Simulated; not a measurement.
# SrCu2Ge2: a trial structure relaxed, part 2 of 2

Where does SrCu2Ge2 go from the start given, structure listed in a database for this formula (I4/mmm, No. 139)?

DFT PBE, scalar-relativistic, plane waves, PAW.

### Step 4. Results

The summary covers parts 1 to 2. Changes of volume or cell count from the first structure of part 1.

Formation energies count from the elements, computed with the same settings in runs not shown here.

| quantity | value |
| --- | --- |
| cell (conventional) | a = 4.293 Å, b = 4.293 Å, c = 10.287 Å, α = 90.00°, β = 90.00°, γ = 90.00° |
| space group | I4/mmm (No. 139) |
| volume | 18.96 Å³/atom |
| gap on the mesh | none (metal) |
| formation energy from the elements | -0.375 eV/atom |

**Reading.** The space group stayed I4/mmm, and from the first guess the volume went from 18.42 to 18.96 Å³/atom. With -0.38 eV/atom it lies under the elements, which doesn't yet make it stable against other compounds of them.

Time and hardware: 3 timed runs behind this (inputs of 5 atoms; 1 unconverged or failed) lasted 3.6 s to 1.7 min of wall time each, on one thread of Intel Xeon 6975P-C (Granite Rapids). The hosts were shared, and the program was a development build.
